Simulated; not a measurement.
# C₂H₄NOSn radical: a spread of methods and bases, part 2 of 2

Gaussian basis; the settings change from run to run.

## (7) revPBE/def2-mTZVPP

Options: D3(BJ) with three-body dispersion, high accuracy.

in.yaml reads:

```yaml
crystal:
  periodic: [false, false, false]
  atoms:
    - {symbol: C, position_ang: [0.463138, -1.652458, -0.351009]}
    - {symbol: O, position_ang: [0.289794, -0.279138, -0.600033]}
    - {symbol: Sn, position_ang: [0.201945, 1.033873, 0.855439]}
    - {symbol: C, position_ang: [-0.513093, 2.720633, -0.216767]}
    - {symbol: N, position_ang: [-0.823638, 3.702837, -0.736068]}
    - {symbol: H, position_ang: [-0.127756, -2.012105, 0.502050]}
    - {symbol: H, position_ang: [1.515634, -1.902634, -0.174194]}
    - {symbol: H, position_ang: [0.133109, -2.196720, -1.240227]}
    - {symbol: H, position_ang: [-1.050733, 0.539511, 1.943909]}
basis:
  gaussian: {orbitals: def2-mTZVPP}
magnetization: {spin_polarized: true, initial_magnetization: 1}
hamiltonian: {xc: {name: revPBE}, dispersion: d3bjatm}
accuracy: high
output: {forces: true}
```

Run with:

```console
> dft run in.yaml --threads 2 --pin off --events-out ev --progress --plain --max-ram 32768MiB --backend cpu
```

Standard output, cut to the lines that bear on the results:

```text
Functional definition: revPBE
  name "revPBE"
  cite "Zhang & Yang, Phys. Rev. Lett. 80, 890 (1998) doi:10.1103/PhysRevLett.80.890"
  cite "Perdew, Burke & Ernzerhof, Phys. Rev. Lett. 77, 3865 (1996) doi:10.1103/PhysRevLett.77.3865"
[...]
3006 factors; integrals over basis functions are off by at most 2.1e-8 eV
[...]
mean field -11507.66826799 eV, -422.8990086708 hartree, gradient 9.0e-8 eV, S^2 0.752137; 0 other end points of the search recorded, 0 dependent functions left out
[...]
reference -11507.66827387 eV, -422.8990088872 hartree; 27, 26 occupied and 115, 116 virtual orbitals, 3006 factors
Total energy: -11508.10149322 eV, -422.9149294046 hartree
Atom 0 at     0.463138    -1.652458    -0.351009 Å, force     0.024233    -0.446802     0.144865 eV/Å
Atom 1 at     0.289794    -0.279138    -0.600033 Å, force    -0.061177    -0.021816    -1.027156 eV/Å
Atom 2 at     0.201945     1.033873     0.855439 Å, force     0.430279     0.508049     1.003741 eV/Å
Atom 3 at    -0.513093     2.720633    -0.216767 Å, force     0.320217    -1.351610     0.647211 eV/Å
Atom 4 at    -0.823638     3.702837    -0.736068 Å, force    -0.533061     1.735923    -0.913459 eV/Å
Atom 5 at    -0.127756    -2.012105     0.502050 Å, force    -0.151763    -0.118326     0.224948 eV/Å
Atom 6 at     1.515634    -1.902634    -0.174194 Å, force     0.293616    -0.076795     0.034961 eV/Å
Atom 7 at     0.133109    -2.196720    -1.240227 Å, force    -0.081650    -0.149135    -0.263830 eV/Å
Atom 8 at    -1.050733     0.539511     1.943909 Å, force    -0.240693    -0.079488     0.148718 eV/Å
Dipole moment:     0.308191    -0.840525     0.574247 e Å
```

Run time: 13 s. Hardware: 2 threads of AMD EPYC 7R13, shared host.

Largest force 2.033 eV/Å, dipole 5.11 D, ⟨S²⟩ 0.752.

## (8) PBE/def2-SVPD

This run has atoms shaken by 0.08 Å, a grid of angular degree 23.

in.yaml reads:

```yaml
crystal:
  periodic: [false, false, false]
  atoms:
    - {symbol: C, position_ang: [0.335406, -1.737939, -0.404401]}
    - {symbol: O, position_ang: [0.399235, -0.158868, -0.770185]}
    - {symbol: Sn, position_ang: [0.175269, 0.971799, 0.908650]}
    - {symbol: C, position_ang: [-0.599366, 2.738740, -0.088023]}
    - {symbol: N, position_ang: [-0.933488, 3.790184, -0.811856]}
    - {symbol: H, position_ang: [-0.168141, -2.014962, 0.430434]}
    - {symbol: H, position_ang: [1.491624, -1.947347, -0.267605]}
    - {symbol: H, position_ang: [0.131559, -2.198027, -1.161698]}
    - {symbol: H, position_ang: [-0.987242, 0.540253, 1.836271]}
basis:
  gaussian: {orbitals: def2-SVPD, final_grid: {core_spheres: 8, valence_spheres: 7, degree: 23}}
magnetization: {spin_polarized: true, initial_magnetization: 1}
hamiltonian: {xc: {name: PBE}}
output: {forces: true}
```

The command is unchanged.

Standard output, cut to the lines that bear on the results:

```text
Functional definition: PBE
  name "PBE"
  cite "Perdew, Burke & Ernzerhof, Phys. Rev. Lett. 77, 3865 (1996) doi:10.1103/PhysRevLett.77.3865"
  parent pbe
[...]
1307 factors; their error is unknown
[...]
mean field -11492.27577849 eV, -422.3333451152 hartree, gradient 6.3e-5 eV, S^2 0.752427; 1 other end points of the search recorded, 0 dependent functions left out
[...]
reference -11492.27583126 eV, -422.3333470546 hartree; 27, 26 occupied and 120, 121 virtual orbitals, 1307 factors
Total energy: -11492.27583126 eV, -422.3333470546 hartree
Atom 0 at     0.335406    -1.737939    -0.404401 Å, force     8.019736     8.561120     5.504051 eV/Å
Atom 1 at     0.399235    -0.158868    -0.770185 Å, force    -0.884785    -3.091655     1.024587 eV/Å
Atom 2 at     0.175269     0.971799     0.908650 Å, force     2.687409     1.505213    -2.332798 eV/Å
Atom 3 at    -0.599366     2.738740    -0.088023 Å, force    -2.477273     7.966887    -5.557622 eV/Å
Atom 4 at    -0.933488     3.790184    -0.811856 Å, force     2.578344    -8.045346     5.634973 eV/Å
Atom 5 at    -0.168141    -2.014962     0.430434 Å, force    -2.148813    -0.524929     3.099317 eV/Å
Atom 6 at     1.491624    -1.947347    -0.267605 Å, force    -1.885643     0.093627     0.154897 eV/Å
Atom 7 at     0.131559    -2.198027    -1.161698 Å, force    -3.181214    -5.285137    -9.608805 eV/Å
Atom 8 at    -0.987242     0.540253     1.836271 Å, force    -2.707761    -1.179780     2.081401 eV/Å
Dipole moment:     0.243840    -1.044670     0.719071 e Å
```

Wall time 3.8 s (2 threads of AMD EPYC 7R13, shared host).

Largest force 12.958 eV/Å, dipole 6.20 D, ⟨S²⟩ 0.752.

## (9) PBE0-DH/def2-TZVP

This run has high accuracy.

in.yaml reads:

```yaml
crystal:
  periodic: [false, false, false]
  atoms:
    - {symbol: C, position_ang: [0.463138, -1.652458, -0.351009]}
    - {symbol: O, position_ang: [0.289794, -0.279138, -0.600033]}
    - {symbol: Sn, position_ang: [0.201945, 1.033873, 0.855439]}
    - {symbol: C, position_ang: [-0.513093, 2.720633, -0.216767]}
    - {symbol: N, position_ang: [-0.823638, 3.702837, -0.736068]}
    - {symbol: H, position_ang: [-0.127756, -2.012105, 0.502050]}
    - {symbol: H, position_ang: [1.515634, -1.902634, -0.174194]}
    - {symbol: H, position_ang: [0.133109, -2.196720, -1.240227]}
    - {symbol: H, position_ang: [-1.050733, 0.539511, 1.943909]}
basis:
  gaussian: {orbitals: def2-TZVP}
magnetization: {spin_polarized: true, initial_magnetization: 1}
hamiltonian: {xc: {name: PBE0-DH}}
accuracy: high
output: {forces: true}
```

The command is unchanged.

Standard output, cut to the lines that bear on the results:

```text
Functional definition: PBE0-DH
  name "PBE0-DH"
  cite "Brémond & Adamo, J. Chem. Phys. 135, 024106 (2011) doi:10.1063/1.3604569"
  cite "Perdew, Burke & Ernzerhof, Phys. Rev. Lett. 77, 3865 (1996) doi:10.1103/PhysRevLett.77.3865"
[...]
3642 factors; integrals over basis functions are off by at most 2.6e-8 eV
[...]
mean field -11495.62498394 eV, -422.4564261454 hartree, gradient 5.7e-8 eV, S^2 0.756497; 1 other end points of the search recorded, 0 dependent functions left out
8 core orbitals not correlated: weight in the atoms' cores, before any rotation towards them, 1.000 or more for the frozen orbitals, at most 0.000 for the correlated occupied ones
reference -11495.62498623 eV, -422.4564262296 hartree; 19, 18 occupied and 171, 172 virtual orbitals, 3642 factors
second order -34.94121450 eV of doubles, -0.00000000 eV of singles
[...]
Total energy: -11499.99263805 eV, -422.6169344732 hartree
Atom 0 at     0.463138    -1.652458    -0.351009 Å, force     0.011630    -0.012545    -0.023595 eV/Å
Atom 1 at     0.289794    -0.279138    -0.600033 Å, force     0.012819     0.070364     0.253109 eV/Å
Atom 2 at     0.201945     1.033873     0.855439 Å, force    -0.199305    -0.160197    -0.233126 eV/Å
Atom 3 at    -0.513093     2.720633    -0.216767 Å, force     0.031991     0.046965     0.005265 eV/Å
Atom 4 at    -0.823638     3.702837    -0.736068 Å, force     0.037789    -0.155593     0.078299 eV/Å
Atom 5 at    -0.127756    -2.012105     0.502050 Å, force     0.064593     0.054113    -0.097811 eV/Å
Atom 6 at     1.515634    -1.902634    -0.174194 Å, force    -0.124786     0.039068    -0.012213 eV/Å
Atom 7 at     0.133109    -2.196720    -1.240227 Å, force     0.035802     0.069247     0.113087 eV/Å
Atom 8 at    -1.050733     0.539511     1.943909 Å, force     0.129466     0.048578    -0.083014 eV/Å
Dipole moment:     0.334335    -0.789603     0.667005 e Å
```

Run time: 1.8 min. Hardware: 2 threads of AMD EPYC 7R13, shared host; peak memory 1.6 GiB.

Largest force 0.346 eV/Å, dipole 5.22 D, ⟨S²⟩ 0.756.

## (10) wB97X/x2c-TZVPPall

Changes to in.yaml since step 9:

```diff
@@ -13,6 +13,4 @@
 basis:
-  gaussian: {orbitals: def2-TZVP}
+  gaussian: {orbitals: x2c-TZVPPall}
 magnetization: {spin_polarized: true, initial_magnetization: 1}
-hamiltonian: {xc: {name: PBE0-DH}}
-accuracy: high
-output: {forces: true}
+hamiltonian: {xc: {name: wB97X}}
```

Launched as before.

Standard output, cut to the lines that bear on the results:

```text
Functional definition: wB97X
  name "wB97X"
  cite "Chai & Head-Gordon, J. Chem. Phys. 128, 084106 (2008) doi:10.1063/1.2834918"
  cite "Becke, J. Chem. Phys. 107, 8554 (1997) doi:10.1063/1.475007"
[...]
  # The coefficients of nought are those of the uniform gas.
[...]
      + exact_x_lr(omega)
[...]
      + integral(e_c_pw_opposite_spin*poly(b97_u_opposite, 1, cos1, cos2, cos3, cos4))
1538 factors; their error is unknown
302 factors; integrals over basis functions are off by at most 1.5e-5 eV
[...]
mean field -173759.59176518 eV, -6385.5472188888 hartree, gradient 1.2e-5 eV, S^2 0.756043; 0 other end points of the search recorded, 0 dependent functions left out
reference -173759.59173380 eV, -6385.5472177356 hartree; 41, 40 occupied and 199, 200 virtual orbitals, 1538 factors
Total energy: -173759.59173380 eV, -6385.5472177356 hartree
Relativity: scalar
```

Run time: 29 s. Hardware: 2 threads of AMD EPYC 7R13, shared host; peak memory 1.3 GiB.

⟨S²⟩ 0.756.

## (11) The runs in one table

```tsv
level	charge	multiplicity	geometry	functions	energy (eV)	time
B3LYP5/def2-SVPD	0	2	relaxed	147	-11501.303	8 s
SPW92/def2-mTZVPP	0	2	relaxed	142	-11452.096	11 s
revPBE0/def2-TZVPD	0	2	relaxed	243	-11507.154	12 s
r2SCAN/def2-TZVP	0	2	relaxed	198	-11507.481	9 s
CAM-B3LYP/STO-3G	0	2	relaxed	51	-167928.038	2.6 s
revPBE/def2-mTZVPP	0	2	relaxed	142	-11508.101	13 s
PBE/def2-SVPD	0	2	shaken	147	-11492.276	3.8 s
PBE0-DH/def2-TZVP	0	2	relaxed	198	-11499.993	1.8 min
wB97X/x2c-TZVPPall	0	2	relaxed	240	-173759.592	29 s
```

## (12) Results

This closing draws on all 2 parts.

| quantity | value |
| --- | --- |
| runs | 9 |
| quickest | CAM-B3LYP/STO-3G, 2.6 s |
| slowest | PBE0-DH/def2-TZVP, 1.8 min |
| spread of total energies, same state and geometry | 162307.5 eV |
| dipole, same state and geometry | 4.85 to 5.34 D |

What this shows: Run time spans a factor of 41, from CAM-B3LYP/STO-3G to PBE0-DH/def2-TZVP. The jobs differ in tasks and options as well as level. Total energies at one charge and spin differ by 162307 eV between levels, so only differences within one level mean anything. Some of these runs are scalar-relativistic and others not, which shifts the totals of all-electron atoms past neon by eV; core potentials, where a basis has them, take the core out of the total altogether. At the PBE0-D4/def2-TZVP geometry and in the same state, runs without warnings or point charges leave forces up to 6.45 eV/Å (CAM-B3LYP/STO-3G), against 13.0 eV/Å where the atoms were moved. At that geometry and state the dipole changes by 10 % between the lowest and highest value.
